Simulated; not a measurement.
Program: an electronic-structure code.

input.yaml

```yaml
accuracy: low
crystal:
  lattice:
    - [6.338, 0.0, 0.0]
    - [0.0, 6.338, 0.0]
    - [0.0, 0.0, 6.338]
  atoms:
    - { symbol: Mg, position: [0.29725083, 0.26940206, 0.17508731] }
    - { symbol: Mg, position: [0.51288788, 0.91608388, 0.88331951] }
    - { symbol: Si, position: [0.06327395, -0.00932196, -0.01742007] }
    - { symbol: Mg, position: [0.86211556, 0.77055085, 0.30838144] }
    - { symbol: Mg, position: [0.23227084, 0.20131293, 0.65531671] }
    - { symbol: Si, position: [0.57112168, 0.51527063, -0.02671545] }
    - { symbol: Mg, position: [0.78175256, 0.21788602, 0.67294176] }
    - { symbol: Mg, position: [0.33899722, 0.75094065, 0.23700824] }
    - { symbol: Si, position: [0.55458806, -0.0307735, 0.47199422] }
    - { symbol: Mg, position: [-0.0355915, 0.5826176, 0.88002806] }
    - { symbol: Mg, position: [0.77679886, 0.26393251, 0.21297781] }
    - { symbol: Si, position: [0.05044785, 0.49461571, 0.47204936] }
    - { symbol: Mg, position: [0.4680678, 0.56165119, 0.58721732] }
basis:
  ecutwfc: 420.0
kpoints:
  mp_grid: { grid: [2, 2, 2] }
hamiltonian:
  xc: pbe
scf:
  occupations: { method: fermi_dirac, width: 0.05 }
  lower_state_search: "off"
  max_iter: 87
md:
  timestep: 2
  n_steps: 25
  ensemble: nve
  temperature: 1260.0
  initial_velocities: maxwell_boltzmann
  seed: 320760
  temperature_schedule: [{ n_steps: 10, end_temperature: 100.0 }]
```

Run as:

```bash
$ dft run input.yaml --threads 1 --pin off --max-ram 3072MiB --backend cpu --events-out ev --progress --plain --runs-dir out
```

What happens when this is run?

The input was rejected before any iteration.

```
Error: invalid value for `md.temperature_schedule`: only applies to ensemble: nvt_langevin, nvt_nose_hoover or npt_langevin, whose set-point it moves — drop it or switch ensemble
```

The PBE dynamics run behind this (13 atoms in its input) lasted 0.07 s of wall time on one thread of Intel Xeon Platinum 8375C (Ice Lake), with a peak memory of 0.11 GiB. The host was shared with other jobs. The program was a development build.
